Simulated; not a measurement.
# C₂H₉AlFP: one molecule under many settings, part 2 of 2

Gaussian basis; the settings change from run to run. The steps go on from the part before.

## 6. wB97/6-31++G**

Options: finite nuclei, high accuracy, the search for lower states set to off.

The input, in.yaml:

```yaml
crystal:
  periodic: [false, false, false]
  atoms:
    - {symbol: C, position_ang: [-1.597996, 1.181696, -0.420413]}
    - {symbol: Al, position_ang: [0.260083, 0.733933, 0.008005]}
    - {symbol: C, position_ang: [0.840470, 0.298907, 1.827481]}
    - {symbol: F, position_ang: [1.429949, 1.389316, -1.003921]}
    - {symbol: P, position_ang: [0.469797, -1.588166, -1.132222]}
    - {symbol: H, position_ang: [-1.855547, 2.170460, -0.024668]}
    - {symbol: H, position_ang: [-1.784916, 1.213943, -1.497818]}
    - {symbol: H, position_ang: [-2.306468, 0.473492, 0.022021]}
    - {symbol: H, position_ang: [1.857035, -0.104027, 1.859387]}
    - {symbol: H, position_ang: [0.176924, -0.425911, 2.310777]}
    - {symbol: H, position_ang: [0.835537, 1.195858, 2.456806]}
    - {symbol: H, position_ang: [1.737929, -2.204203, -1.124868]}
    - {symbol: H, position_ang: [0.220058, -1.660218, -2.517923]}
    - {symbol: H, position_ang: [-0.295856, -2.704181, -0.733845]}
basis:
  gaussian: {orbitals: "6-31++G**", nuclear_model: gaussian}
hamiltonian: {xc: {name: wB97}}
accuracy: high
scf: {lower_state_search: off}
```

Started as:

```console
$ dft run in.yaml --threads 4 --pin off --events-out ev --progress --plain --max-ram 10444MiB
```

Output:

```text
Functional definition: wB97
  name "wB97"
  cite "Chai & Head-Gordon, J. Chem. Phys. 128, 084106 (2008) doi:10.1063/1.2834918"
  cite "Becke, J. Chem. Phys. 107, 8554 (1997) doi:10.1063/1.475007"
  parameter omega = 0.4/bohr
  parameter cx1 = 1.13116
  parameter cx2 = -2.74915
  parameter cx3 = 12.0900
  parameter cx4 = -5.71642
  parameter css1 = -2.55352
  parameter css2 = 11.8926
  parameter css3 = -26.9452
  parameter css4 = 17.0927
  parameter cos1 = 3.99051
  parameter cos2 = -17.0066
  parameter cos3 = 1.07292
  parameter cos4 = 8.88211
  # The coefficients of nought are those of the uniform gas.
  exchange = spin_sum(e_x_unif_sr(omega)*poly(b97_u_x, 1, cx1, cx2, cx3, cx4)) + exact_x_lr(omega)
  correlation = spin_sum(e_c_pw_same_spin*poly(b97_u_same, 1, css1, css2, css3, css4))
      + integral(e_c_pw_opposite_spin*poly(b97_u_opposite, 1, cos1, cos2, cos3, cos4))
these checks for a lower state are left out or cut short: stability, starts, cluster_reference, orbital_swaps, neighbouring_geometries, increment
3389 factors; integrals over basis functions are off by at most 1.3e-8 eV
931 factors; integrals over basis functions are off by at most 6.1e-9 eV
mean field evaluation 1: about -20816.2989 eV, gradient 6.1e1 eV
mean field evaluation 2: about -20819.6228 eV, gradient 5.2e1 eV
mean field evaluation 4: about -20824.3321 eV, gradient 2.3e0 eV
mean field evaluation 8: about -20824.3472 eV, gradient 4.9e-2 eV
mean field evaluation 16: about -20824.3473 eV, gradient 8.1e-6 eV
mean field -20824.34725081 eV, -765.2806462177 hartree, gradient 1.9e-8 eV, S^2 0.000000; 0 other end points of the search recorded, 0 dependent functions left out
reference -20824.34724785 eV, -765.2806461090 hartree; 29, 29 occupied and 128, 128 virtual orbitals, 3389 factors
Total energy: -20824.34724785 eV, -765.2806461090 hartree
Checks for a lower state left out: stability, starts, cluster_reference, orbital_swaps, neighbouring_geometries, increment
```

Run time: 11 s. Hardware: 4 threads of Arm Neoverse V2, shared host; peak memory 0.77 GiB.

## 7. r2SCAN/def2-mTZVP

Edit in.yaml of step 6 so:

```diff
@@ -18,5 +18,4 @@
 basis:
-  gaussian: {orbitals: "6-31++G**", nuclear_model: gaussian}
-hamiltonian: {xc: {name: wB97}}
-accuracy: high
-scf: {lower_state_search: off}
+  gaussian: {orbitals: def2-mTZVP}
+hamiltonian: {xc: {name: r2SCAN}}
+output: {forces: true}
```

The command is unchanged.

Output:

```text
Functional definition: r2SCAN
  name "r2SCAN"
  cite "Furness, Kaplan, Ning, Perdew & Sun, J. Phys. Chem. Lett. 11, 8208 (2020) doi:10.1021/acs.jpclett.0c02405"
  cite "Furness, Kaplan, Ning, Perdew & Sun, J. Phys. Chem. Lett. 11, 9248 (2020) doi:10.1021/acs.jpclett.0c03077"
  parent r2scan
  parameter k0 = 0.174
  parameter k1 = 0.065
  parameter a1 = 4.9479
  exchange = r2scan_x(k0 = k0, k1 = k1, a1 = a1)
  correlation = r2scan_c
1359 factors; their error is unknown
mean field evaluation 1: about -20807.0134 eV, gradient 8.9e1 eV
mean field evaluation 2: about -20772.3530 eV, gradient 1.4e2 eV
mean field evaluation 4: about -20823.6008 eV, gradient 1.1e1 eV
mean field evaluation 8: about -20823.8286 eV, gradient 1.8e-1 eV
mean field evaluation 16: about -20823.7635 eV, gradient 4.3e-4 eV
mean field -20823.76352794 eV, -765.2591947978 hartree, gradient 9.4e-6 eV, S^2 0.000000; 0 other end points of the search recorded, 0 dependent functions left out
the calculation of the forces begins
reference -20823.76354340 eV, -765.2591953659 hartree; 29, 29 occupied and 99, 99 virtual orbitals, 1359 factors
Total energy: -20823.76354340 eV, -765.2591953659 hartree
Atom 0 at    -1.597996     1.181696    -0.420413 Å, force     0.109776    -0.005779     0.040768 eV/Å
Atom 1 at     0.260083     0.733933     0.008005 Å, force    -0.068646    -0.098746     0.033161 eV/Å
Atom 2 at     0.840470     0.298907     1.827481 Å, force    -0.040507     0.047311    -0.099187 eV/Å
Atom 3 at     1.429949     1.389316    -1.003921 Å, force     0.119935     0.090841    -0.093964 eV/Å
Atom 4 at     0.469797    -1.588166    -1.132222 Å, force    -0.030410     0.120742     0.082876 eV/Å
Atom 5 at    -1.855547     2.170460    -0.024668 Å, force    -0.066063     0.018938    -0.020006 eV/Å
Atom 6 at    -1.784916     1.213943    -1.497818 Å, force    -0.053205     0.019382    -0.021035 eV/Å
Atom 7 at    -2.306468     0.473492     0.022021 Å, force    -0.066964     0.010022    -0.008025 eV/Å
Atom 8 at     1.857035    -0.104027     1.859387 Å, force     0.027273    -0.009776     0.053309 eV/Å
Atom 9 at     0.176924    -0.425911     2.310777 Å, force     0.011761    -0.018411     0.064719 eV/Å
Atom 10 at     0.835537     1.195858     2.456806 Å, force     0.025967    -0.014231     0.064382 eV/Å
Atom 11 at     1.737929    -2.204203    -1.124868 Å, force     0.087469    -0.051314    -0.014413 eV/Å
Atom 12 at     0.220058    -1.660218    -2.517923 Å, force    -0.006611    -0.016268    -0.100549 eV/Å
Atom 13 at    -0.295856    -2.704181    -0.733845 Å, force    -0.049774    -0.092712     0.017962 eV/Å
Dipole moment:    -0.170179    -0.870572    -0.157044 e Å
```

Run time: 2.9 s. Hardware: 4 threads of Arm Neoverse V2, shared host.

Largest force 0.177 eV/Å, dipole 4.33 D.

## 8. revPBE0/def2-mTZVPP

Options: charge -1, multiplicity 2, D3(BJ) with three-body dispersion.

Edit in.yaml of step 7 so:

```diff
@@ -18,4 +18,5 @@
 basis:
-  gaussian: {orbitals: def2-mTZVP}
-hamiltonian: {xc: {name: r2SCAN}}
-output: {forces: true}
+  gaussian: {orbitals: def2-mTZVPP}
+total_charge: -1
+magnetization: {spin_polarized: true, initial_magnetization: 1}
+hamiltonian: {xc: {name: revPBE0}, dispersion: d3bjatm}
```

Launched as before.

Output:

```text
Functional definition: revPBE0
  name "revPBE0"
  cite "Zhang & Yang, Phys. Rev. Lett. 80, 890 (1998) doi:10.1103/PhysRevLett.80.890"
  cite "Adamo & Barone, J. Chem. Phys. 110, 6158 (1999) doi:10.1063/1.478522"
  cite "Perdew, Burke & Ernzerhof, Phys. Rev. Lett. 77, 3865 (1996) doi:10.1103/PhysRevLett.77.3865"
  parameter a = 0.25
  parameter kappa = 1.245
  parameter beta = 0.06672455060314922
  exchange = (1 - a)*pbe_x(kappa = kappa, mu = beta*pi^2/3) + a*exact_x
  correlation = pbe_c(beta = beta)
1554 factors; their error is unknown
mean field evaluation 1: about -20812.6718 eV, gradient 3.9e1 eV
mean field evaluation 2: about -20802.5377 eV, gradient 5.5e1 eV
mean field evaluation 4: about -20819.9483 eV, gradient 1.1e1 eV
mean field evaluation 8: about -20821.0382 eV, gradient 2.8e-1 eV
mean field evaluation 16: about -20821.1443 eV, gradient 2.1e-2 eV
mean field evaluation 32: about -20821.1444 eV, gradient 2.6e-4 eV
mean field evaluation 64: about -20821.0345 eV, gradient 1.1e0 eV
mean field -20821.14437107 eV, -765.1629425584 hartree, gradient 9.2e-6 eV, S^2 0.753130; 8 other end points of the search recorded, 0 dependent functions left out
reference -20821.14442427 eV, -765.1629445132 hartree; 30, 29 occupied and 126, 127 virtual orbitals, 1554 factors
Total energy: -20821.74477163 eV, -765.1850068719 hartree
```

It took 16 s on 4 threads of Arm Neoverse V2, shared host; peak memory 0.84 GiB.

⟨S²⟩ 0.753.

## 9. BLYP/def2-TZVP

This run has relativity set to scalar.

Edit in.yaml of step 8 so:

```diff
@@ -18,5 +18,3 @@
 basis:
-  gaussian: {orbitals: def2-mTZVPP}
-total_charge: -1
-magnetization: {spin_polarized: true, initial_magnetization: 1}
-hamiltonian: {xc: {name: revPBE0}, dispersion: d3bjatm}
+  gaussian: {orbitals: def2-TZVP}
+hamiltonian: {xc: {name: BLYP}, pseudopotentials: {relativity: scalar}}
```

Launched as before.

Output:

```text
Functional definition: BLYP
  name "BLYP"
  cite "Becke, Phys. Rev. A 38, 3098 (1988) doi:10.1103/PhysRevA.38.3098"
  cite "Lee, Yang & Parr, Phys. Rev. B 37, 785 (1988) doi:10.1103/PhysRevB.37.785"
  parameter beta = 0.0042
  parameter a = 0.04918
  parameter b = 0.132
  parameter c = 0.2533
  parameter d = 0.349
  exchange = b88_x(beta = beta)
  correlation = lyp_c(a = a, b = b, c = c, d = d)
1441 factors; their error is unknown
mean field evaluation 1: about -20837.8380 eV, gradient 1.0e2 eV
mean field evaluation 2: about -20762.7653 eV, gradient 1.8e2 eV
mean field evaluation 4: about -20859.8889 eV, gradient 2.0e1 eV
mean field evaluation 8: about -20860.6321 eV, gradient 2.3e-1 eV
mean field evaluation 16: about -20860.6021 eV, gradient 1.4e-3 eV
mean field -20860.60208210 eV, -766.6129866933 hartree, gradient 2.3e-5 eV, S^2 0.000000; 0 other end points of the search recorded, 0 dependent functions left out
reference -20860.60253860 eV, -766.6130034693 hartree; 29, 29 occupied and 192, 192 virtual orbitals, 1441 factors
Total energy: -20860.60253860 eV, -766.6130034693 hartree
Relativity: scalar
```

Wall time 1.9 s (4 threads of Arm Neoverse V2, shared host); peak memory 0.29 GiB.

## 10. RPBE/def2-SVP

Options: finite nuclei, D3(BJ) dispersion.

Edit in.yaml of step 9 so:

```diff
@@ -18,3 +18,3 @@
 basis:
-  gaussian: {orbitals: def2-TZVP}
-hamiltonian: {xc: {name: BLYP}, pseudopotentials: {relativity: scalar}}
+  gaussian: {orbitals: def2-SVP, nuclear_model: gaussian}
+hamiltonian: {xc: {name: RPBE}, dispersion: d3bj}
```

The command is unchanged.

Output:

```text
Functional definition: RPBE
  name "RPBE"
  cite "Hammer, Hansen & Nørskov, Phys. Rev. B 59, 7413 (1999) doi:10.1103/PhysRevB.59.7413"
  cite "Perdew, Burke & Ernzerhof, Phys. Rev. Lett. 77, 3865 (1996) doi:10.1103/PhysRevLett.77.3865"
  parameter kappa = 0.804
  parameter beta = 0.06672455060314922
  exchange = rpbe_x(kappa = kappa, mu = beta*pi^2/3)
  correlation = pbe_c(beta = beta)
1386 factors; their error is unknown
mean field evaluation 1: about -20799.4885 eV, gradient 8.2e1 eV
mean field evaluation 2: about -20747.9351 eV, gradient 1.5e2 eV
mean field evaluation 4: about -20815.1632 eV, gradient 1.2e1 eV
mean field evaluation 8: about -20815.4743 eV, gradient 1.8e-1 eV
mean field evaluation 16: about -20815.4229 eV, gradient 3.7e-4 eV
mean field -20815.42292747 eV, -764.9526833842 hartree, gradient 5.4e-5 eV, S^2 0.000000; 0 other end points of the search recorded, 0 dependent functions left out
reference -20815.42297108 eV, -764.9526849867 hartree; 29, 29 occupied and 94, 94 virtual orbitals, 1386 factors
Total energy: -20817.01429890 eV, -765.0111652054 hartree
```

Wall time 1.1 s (4 threads of Arm Neoverse V2, shared host).

## 11. All runs side by side

```csv
level,charge,multiplicity,geometry,functions,energy (eV),time
LC-wPBE/cc-pVTZ,0,1,shaken,284,-20818.427,3 s
wB97/cc-pVDZ,0,1,relaxed,123,-20824.542,3.2 s
RPA/ANO-RCC-VTZP,0,1,shaken,284,-20842.779,17 s
PBE/STO-3G,0,1,relaxed,42,-20561.049,1.6 s
wB97/6-31++G**,0,1,relaxed,157,-20824.347,11 s
r2SCAN/def2-mTZVP,0,1,relaxed,128,-20823.764,2.9 s
revPBE0/def2-mTZVPP,-1,2,relaxed,156,-20821.745,16 s
BLYP/def2-TZVP,0,1,relaxed,221,-20860.603,1.9 s
RPBE/def2-SVP,0,1,relaxed,123,-20817.014,1.1 s
```

## 12. What came out

This closing draws on all 2 parts.

| quantity | value |
| --- | --- |
| runs | 9 |
| quickest | RPBE/def2-SVP, 1.1 s |
| slowest | RPA/ANO-RCC-VTZP, 17 s |
| spread of total energies, same state and geometry | 299.6 eV |
| dipole, same state and geometry | 4.25 to 4.33 D |

What this shows: RPA/ANO-RCC-VTZP took 16 times as long as RPBE/def2-SVP. The jobs differ in tasks and options as well as level. The totals spread over 300 eV; they can't be compared across methods or bases. Some of these runs are scalar-relativistic and others not, which shifts the totals of all-electron atoms past neon by eV; core potentials, where a basis has them, take the core out of the total altogether. At the PBE0-D4/def2-TZVP geometry and in the same state, runs without warnings or point charges leave forces up to 1.14 eV/Å (PBE/STO-3G).
